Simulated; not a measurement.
**Nb5B6: one candidate structure**

Where does Nb5B6 go from the start given, structure listed in a database for this formula (Cmmm, No. 65)?

Program: an electronic-structure code. Level of theory: DFT PBE, scalar-relativistic, plane waves, PAW. These are calculated values, not measurements.

## (1) Starting point

It takes space group Cmmm (No. 65, orthorhombic). Conventional cell: a = 3.167 Å, b = 22.891 Å, c = 3.317 Å, α = 90.00°, β = 90.00°, γ = 90.00°. Nb (site symmetry mmm) has 12 B at 2.47 to 2.50 Å as nearest neighbours. Around Nb (site symmetry m2m) lie 7 B at 2.38 to 2.59 Å. Nb (site symmetry m2m) is surrounded by 7 B at 2.42 to 2.58 Å. Around B (site symmetry m2m) lie 2 B at 1.85 Å and 7 Nb at 2.41 to 2.58 Å. B (site symmetry m2m) has 2 B at 1.89 Å and 7 Nb at 2.42 to 2.59 Å as nearest neighbours. B (site symmetry m2m) is surrounded by 3 B at 1.81 to 1.85 Å and 6 Nb at 2.38 to 2.47 Å.

As a file:

```cif
data_structure
_symmetry_space_group_name_H-M 'Cmmm'
_symmetry_Int_Tables_number 65
_cell_length_a 3.1667
_cell_length_b 22.8910
_cell_length_c 3.3169
_cell_angle_alpha 90.000
_cell_angle_beta 90.000
_cell_angle_gamma 90.000
_cell_volume 240.44
loop_
_atom_site_label
_atom_site_type_symbol
_atom_site_symmetry_multiplicity
_atom_site_Wyckoff_symbol
_atom_site_fract_x
_atom_site_fract_y
_atom_site_fract_z
_atom_site_occupancy
Nb1 Nb 2 a 0.00000 0.00000 0.00000 1
Nb2 Nb 4 i 0.00000 0.61424 0.00000 1
Nb3 Nb 4 j 0.00000 0.80566 0.50000 1
B1 B 4 j 0.00000 0.91835 0.50000 1
B2 B 4 i 0.00000 0.72749 0.00000 1
B3 B 4 j 0.00000 0.53963 0.50000 1
```

## (2) Quick check of gap, pressure and forces

input.yaml reads:

```yaml
crystal:
  lattice:
    - [1.58335315, -11.44549482, 0.0]
    - [1.58335315, 11.44549482, 0.0]
    - [0.0, 0.0, 3.31689087]
  atoms:
    - { symbol: Nb, position: [0.0, 0.0, 0.0] }
    - { symbol: Nb, position: [0.38575764, 0.61424236, 0.0] }
    - { symbol: Nb, position: [0.61424236, 0.38575764, 0.0] }
    - { symbol: Nb, position: [0.19433522, 0.80566478, 0.5] }
    - { symbol: Nb, position: [0.80566478, 0.19433522, 0.5] }
    - { symbol: B, position: [0.08164931, 0.9183507, 0.5] }
    - { symbol: B, position: [0.9183507, 0.08164931, 0.5] }
    - { symbol: B, position: [0.27251354, 0.72748646, 0.0] }
    - { symbol: B, position: [0.72748646, 0.27251354, 0.0] }
    - { symbol: B, position: [0.46037294, 0.53962706, 0.5] }
    - { symbol: B, position: [0.53962706, 0.46037294, 0.5] }
basis:
  ecutwfc: 420
kpoints:
  mp_grid: { grid: [6, 6, 6] }
hamiltonian:
  xc: pbe
scf:
  occupations: { method: gaussian, width: 0.1 }
  lower_state_search: "off"
output:
  forces: true
  stress: true
  eigenvalues: true
```

The run is started by

```bash
$ dft run input.yaml --threads 4 --pin off --max-ram 10240MiB --backend cpu --events-out ev --progress --plain --runs-dir out
```

Standard output (excerpt; [...] marks lines left out):

```text
[...]
SCF converged after 7 iterations
Free energy (F): -23705.702618 eV
[...]
E sigma→0 (E₀):  -23705.694722 eV
Entropy (-TS):   -0.015793 eV (-1.436 meV/atom)
Fermi energy:    17.803250 eV
[...]
--- Forces (eV/Å), atoms counted from 1 ---
  atom   1  Nb     0.00000000     0.00000000     0.00000000
  atom   2  Nb     0.00000000    -0.05985436     0.00000000
  atom   3  Nb     0.00000000     0.05985436     0.00000000
  atom   4  Nb     0.00000000    -0.01710468     0.00000000
  atom   5  Nb     0.00000000     0.01710468     0.00000000
  atom   6  B      0.00000000    -0.02797379     0.00000000
  atom   7  B      0.00000000     0.02797379     0.00000000
  atom   8  B      0.00000000     0.00622972     0.00000000
[...]
--- Stress (GPa, compression-positive) ---
       -2.143158       0.000000       0.000000
        0.000000      -1.885319       0.000000
        0.000000       0.000000      -1.281513
  P = ⅓ Tr σ = -1.7700 GPa (-17.700 kbar)
--- Band table (eV; the first three rows and the last of 52) ---
[...]
```

Run time: 4.9 s. Hardware: 4 threads of Arm Neoverse V1, shared host; peak memory 0.6 GiB.

Read-out: pressure -1.8 GPa, largest force 0.06 eV/Å, gap on this mesh none (metal). The gap decides the next run's mesh: 12×12×12 points.

(Continued in part 2 of 3.)
